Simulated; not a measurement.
# BN: energies, forces and stress near the listed structure, part 2 of 2

Aim: see how energy, forces, stress and gap of BN answer to further strains and shifts, swapped elements, distortions that keep the symmetry. Nothing is relaxed unless a step says so.

DFT PBE, scalar-relativistic, plane waves, PAW.

### Step 6. A change within a subgroup

What differs from the listed cell: strain xx, yy, zz, yz, xz, xy = -1.5, -2.4, -4.9, -1.2, -2.0, +0.7 %; atoms moved by 0.25 Å root mean square, at most 0.25 Å.

input.yaml

```yaml
crystal:
  lattice:
    - [1.1699580437, 0.6754666313, 3.1740253721]
    - [-1.2944015551, 0.6573253654, 3.2240702434]
    - [-0.0779325528, -1.4496641739, 3.2240767328]
  atoms:
    - { symbol: B, position: [1.0795505144, 0.9383167155, 0.9383167155] }
    - { symbol: "N", position: [0.2528824856, 0.3941162845, 0.3941162845] }
basis:
  ecutwfc: 420
kpoints:
  mp_grid: { grid: [12, 12, 12] }
hamiltonian:
  xc: pbe
scf:
  occupations: { method: gaussian, width: 0.02 }
output:
  forces: true
  stress: true
  eigenvalues: true
```

The program printed, cut to the lines that bear on the results:

```text
Warning: 1 symmetry operations that the atoms keep within the bar at which the run's group was sought (crystal.symmetry.tolerance 1.0e-5, or twice it) were not taken beside the 1 unitary ones that the detection took (of a slab, those that keep its plane). If the more symmetric cell is [...]
Warning: RAYON_NUM_THREADS=1 ignored (pool sized by the plan → 1); use --threads N
[...]
Pseudopotentials: kind: paw
Pseudopotential: B, paw, valence charge 3, recommended cutoff 420 eV (normal), B.paw
Pseudopotential: N, paw, valence charge 5, recommended cutoff 420 eV (normal), N.paw
Functional definition: PBE
[...]
Crystal: 2 atoms, lattice volume = 16.715 Å³
Basis set: ecut = 420 eV, 313 PW (Γ), FFT grids on a1−a3, a2−a3, a1, exchange–correlation on 36×36×48 points (8 copies of the dense FFT grid, shifted against one another)
Bands: 8, of which v1, the nominal top of the filled ones, is band 4 counted from 1 (3 counted from 0)
Symmetry: 1 space group operations
Space group: P1 (ITA 1), of the structure as read, at distance tolerance 2.6e-5 Å
k-points: 868 of 1728 (time reversal used)
[...]
SCF iter   1: F=—  HF=-539.850363 eV  |F-HF|=—  |Δ(HF+E_count)|=         —  Δρ=1.19e-2  dr2=9.77e-3  ethr=1.77e-3  ⟨swp⟩=5.2  Hψ=47842  notcnv=0
[...]
SCF iter   6: F=-539.851010 eV  HF=-539.851010 eV  |F-HF|=3.36e-9  |Δ(HF+E_count)|=   2.29e-7  Δρ=4.59e-6  dr2=1.31e-9  ethr=1.25e-9  ⟨swp⟩=5.1  Hψ=34803  notcnv=0
[...]
SCF converged after 6 iterations
Free energy (F): -539.851010 eV
[...]
E sigma→0 (E₀):  -539.851010 eV
Fermi energy:    7.948118 eV
[...]
--- Forces (eV/Å), atoms counted from 1 ---
  atom   1  B     -4.75317617    -2.74442281     0.96045885
  atom   2  N      4.75319079     2.74443121    -0.96048337
[...]
--- Stress (GPa, compression-positive) ---
       66.146585     -33.835221      12.337149
      -33.834951     105.215786       7.122966
       12.337164       7.122959      -0.143228
  P = ⅓ Tr σ = 57.0730 GPa (570.730 kbar)
--- Band table (eV; the first three rows and the last of 868) ---
  k-point 0: bands = ["-12.6032", "0.5897", "1.2342", "7.6985", "9.4600", "15.2696", "20.4300", "21.9230"]
[...]
```

Run time: 9.3 s. Hardware: 1 thread of an x86-64 CPU, shared host; peak memory 0.56 GiB.

Sizes of the forces (eV/Å): B1 5.57, N2 5.57.

### Step 7. A distortion of lower symmetry

The change: strain xx, yy, zz, yz, xz, xy = +2.3, +1.4, +1.3, -1.2, -2.0, +0.8 %; atoms moved by 0.15 Å root mean square, at most 0.15 Å.

input.yaml

```yaml
crystal:
  lattice:
    - [1.2189414342, 0.7037494829, 3.382843741]
    - [-1.3419547214, 0.6831309959, 3.4328886124]
    - [-0.0793627771, -1.503752656, 3.4328951017]
  atoms:
    - { symbol: B, position: [1.0681414895, 0.9644200619, 0.9644200619] }
    - { symbol: "N", position: [0.2642915105, 0.3680129381, 0.3680129381] }
basis:
  ecutwfc: 420
kpoints:
  mp_grid: { grid: [12, 12, 12] }
hamiltonian:
  xc: pbe
scf:
  occupations: { method: gaussian, width: 0.02 }
output:
  forces: true
  stress: true
  eigenvalues: true
```

The program printed, cut to the lines that bear on the results:

```text
Warning: 1 symmetry operations that the atoms keep within the bar at which the run's group was sought (crystal.symmetry.tolerance 1.0e-5, or twice it) were not taken beside the 1 unitary ones that the detection took (of a slab, those that keep its plane). If the more symmetric cell is [...]
Warning: RAYON_NUM_THREADS=1 ignored (pool sized by the plan → 1); use --threads N
[...]
[... 4 set-up lines as earlier in the session ...]
[...]
Crystal: 2 atoms, lattice volume = 19.211 Å³
Basis set: ecut = 420 eV, 387 PW (Γ), FFT grids on a1−a3, a2−a3, a1, exchange–correlation on 36×36×50 points (8 copies of the dense FFT grid, shifted against one another)
Bands: 8, of which v1, the nominal top of the filled ones, is band 4 counted from 1 (3 counted from 0)
[... 2 set-up lines as earlier in the session ...]
k-points: 868 of 1728 (time reversal used)
[...]
SCF iter   1: F=—  HF=-541.196906 eV  |F-HF|=—  |Δ(HF+E_count)|=         —  Δρ=4.43e-3  dr2=1.39e-3  ethr=1.77e-3  ⟨swp⟩=5.0  Hψ=47596  notcnv=0
[...]
SCF iter   6: F=-541.198964 eV  HF=-541.198964 eV  |F-HF|=1.85e-9  |Δ(HF+E_count)|=   5.04e-8  Δρ=2.91e-6  dr2=6.50e-10  ethr=4.10e-10  ⟨swp⟩=2.2  Hψ=24573  notcnv=0
[...]
SCF converged after 6 iterations
Free energy (F): -541.198964 eV
[...]
E sigma→0 (E₀):  -541.198964 eV
Fermi energy:    6.470541 eV
[...]
--- Forces (eV/Å), atoms counted from 1 ---
  atom   1  B     -4.86804910    -2.81049508     0.23113915
  atom   2  N      4.86806368     2.81050348    -0.23113821
[...]
--- Stress (GPa, compression-positive) ---
       11.406335     -18.324816       0.755017
      -18.324493      32.562711       0.435819
        0.755014       0.435823       2.011875
  P = ⅓ Tr σ = 15.3270 GPa (153.270 kbar)
--- Band table (eV; the first three rows and the last of 868) ---
  k-point 0: bands = ["-13.4018", "-0.5461", "-0.0777", "5.5582", "8.9603", "12.3271", "17.1043", "18.2078"]
[...]
```

Wall time 10 s (1 thread of an x86-64 CPU, shared host); peak memory 0.58 GiB.

### Step 8. A distortion that keeps the symmetry

What differs from the listed cell: strain xx, yy, zz, yz, xz, xy = -1.3, -1.3, +7.7, +0.0, +0.0, +0.0 %; atoms moved by 0.25 Å root mean square, at most 0.25 Å.

input.yaml

```yaml
crystal:
  lattice:
    - [1.2347696215, 0.7128945733, 3.6324142469]
    - [-1.2347696215, 0.7128945733, 3.6324142469]
    - [0.0, -1.4257891468, 3.6324142469]
  atoms:
    - { symbol: B, position: [1.0243776791, 1.0243776791, 1.0243776791] }
    - { symbol: "N", position: [0.3080553209, 0.3080553209, 0.3080553209] }
basis:
  ecutwfc: 420
kpoints:
  mp_grid: { grid: [12, 12, 12] }
hamiltonian:
  xc: pbe
scf:
  occupations: { method: gaussian, width: 0.02 }
output:
  forces: true
  stress: true
  eigenvalues: true
```

The program printed, cut to the lines that bear on the results:

```text
Warning: RAYON_NUM_THREADS=1 ignored (pool sized by the plan → 1); use --threads N
[...]
[... 4 set-up lines as earlier in the session ...]
[...]
Crystal: 2 atoms, lattice volume = 19.185 Å³
Basis set: ecut = 420 eV, 367 PW (Γ), FFT grids on a1−a3, a2−a3, a3, exchange–correlation on 36×36×54 points (8 copies of the dense FFT grid, shifted against one another)
Bands: 8, of which v1, the nominal top of the filled ones, is band 4 counted from 1 (3 counted from 0)
[... 1 set-up line as earlier in the session ...]
Space group: R3m (ITA 160), of the structure as read, at distance tolerance 2.7e-5 Å
k-points: 189 of 1728 (time reversal used)
[...]
SCF iter   1: F=—  HF=-540.464807 eV  |F-HF|=—  |Δ(HF+E_count)|=         —  Δρ=1.33e-2  dr2=4.29e-2  ethr=1.77e-3  ⟨swp⟩=4.9  Hψ=10157  notcnv=0
[...]
SCF iter   6: F=-540.453060 eV  HF=-540.453060 eV  |F-HF|=3.37e-9  |Δ(HF+E_count)|=   2.16e-7  Δρ=3.64e-6  dr2=1.89e-9  ethr=1.25e-9  ⟨swp⟩=5.0  Hψ=7453  notcnv=0
[...]
SCF converged after 6 iterations
Free energy (F): -540.453060 eV
[...]
E sigma→0 (E₀):  -540.453060 eV
Fermi energy:    5.318265 eV
[...]
--- Forces (eV/Å), atoms counted from 1 ---
  atom   1  B      0.00000000     0.00000000    -7.31247573
  atom   2  N      0.00000000    -0.00000000     7.31255578
[...]
--- Stress (GPa, compression-positive) ---
       12.203930      -0.000000       0.000000
        0.000000      12.203930       0.000000
        0.000000       0.000000     -39.090898
  P = ⅓ Tr σ = -4.8943 GPa (-48.943 kbar)
--- Band table (eV; the first three rows and the last of 189) ---
  k-point 0: bands = ["-13.1314", "-0.0161", "4.8657", "4.8657", "5.7705", "15.8854", "15.8854", "17.8844"]
[...]
```

Run time: 4.7 s. Hardware: 1 thread of an x86-64 CPU, shared host; peak memory 0.42 GiB.

### Step 9. A change within the space group

Against the listed cell: strain xx, yy, zz, yz, xz, xy = +6.6, +6.6, -2.4, +0.0, +0.0, +0.0 %; atoms moved by 0.10 Å root mean square, at most 0.10 Å.

input.yaml

```yaml
crystal:
  lattice:
    - [1.3339460452, 0.7701541083, 3.2926585645]
    - [-1.3339460452, 0.7701541083, 3.2926585645]
    - [0.0, -1.5403082167, 3.2926585645]
  atoms:
    - { symbol: B, position: [1.0095537916, 1.0095537916, 1.0095537916] }
    - { symbol: "N", position: [0.3228792084, 0.3228792084, 0.3228792084] }
basis:
  ecutwfc: 420
kpoints:
  mp_grid: { grid: [12, 12, 12] }
hamiltonian:
  xc: pbe
scf:
  occupations: { method: gaussian, width: 0.02 }
output:
  forces: true
  stress: true
  eigenvalues: true
```

The program printed, cut to the lines that bear on the results:

```text
Warning: RAYON_NUM_THREADS=1 ignored (pool sized by the plan → 1); use --threads N
[...]
[... 4 set-up lines as earlier in the session ...]
[...]
Crystal: 2 atoms, lattice volume = 20.296 Å³
Basis set: ecut = 420 eV, 401 PW (Γ), exchange–correlation on 50×50×50 points (8 copies of the dense FFT grid, shifted against one another)
Bands: 8, of which v1, the nominal top of the filled ones, is band 4 counted from 1 (3 counted from 0)
[... 2 set-up lines as earlier in the session ...]
k-points: 189 of 1728 (time reversal used)
[...]
SCF iter   1: F=—  HF=-541.772203 eV  |F-HF|=—  |Δ(HF+E_count)|=         —  Δρ=2.29e-3  dr2=6.77e-4  ethr=1.77e-3  ⟨swp⟩=4.8  Hψ=10133  notcnv=0
[...]
SCF iter   6: F=-541.773057 eV  HF=-541.773057 eV  |F-HF|=6.65e-11  |Δ(HF+E_count)|=  9.62e-10  Δρ=6.97e-7  dr2=6.90e-11  ethr=2.46e-11  ⟨swp⟩=2.1  Hψ=4865  notcnv=0
[...]
SCF converged after 6 iterations
Free energy (F): -541.773057 eV
[...]
E sigma→0 (E₀):  -541.773057 eV
Fermi energy:    5.721448 eV
[...]
--- Forces (eV/Å), atoms counted from 1 ---
  atom   1  B      0.00000000     0.00000000    -2.40196944
  atom   2  N     -0.00000000    -0.00000000     2.40195796
[...]
--- Stress (GPa, compression-positive) ---
      -48.063403       0.000000      -0.000000
        0.000000     -48.063403      -0.000000
        0.000000      -0.000000      -3.204722
  P = ⅓ Tr σ = -33.1105 GPa (-331.105 kbar)
--- Band table (eV; the first three rows and the last of 189) ---
  k-point 0: bands = ["-12.8982", "0.8001", "2.5197", "2.5197", "8.2164", "13.8523", "13.8523", "14.2555"]
[...]
```

It took 3 s on 1 thread of an x86-64 CPU, shared host; peak memory 0.42 GiB.

### Step 10. Results

This closing draws on all 2 parts.

```
step                                              case  energy (meV/atom)  pressure (GPa)  largest force (eV/Å)  gap on the mesh (eV)
   2              a distortion that keeps the symmetry               +0.0            15.8                  0.68                  4.35
   3                        a change within a subgroup             +465.6            13.3                 10.91                  2.42
   5  substitution of an element, cell strained: N → P                n/a            91.8                  0.05                  0.69
   6                        a change within a subgroup            +1240.6            57.1                  5.57                  0.50
   7                    a distortion of lower symmetry             +566.6            15.3                  5.63                  1.82
   8              a distortion that keeps the symmetry             +939.6            -4.9                  7.31                  0.90
   9                   a change within the space group             +279.6           -33.1                  2.40                  3.94
```

Energies are counted from step 2, with the smearing taken to zero. Other atoms or functionals have another zero of energy (n/a). 

Among the distorted cells of the listed formula and level the largest force, 10.91 eV/Å, comes in step 3, shared by 2 atoms. Among the distorted cells of the listed formula and level the gap runs from 0.50 eV to 4.35 eV.

The gaps are Kohn-Sham values of a semilocal functional, not quasiparticle or optical gaps. Such gaps usually fall short of the measured ones.
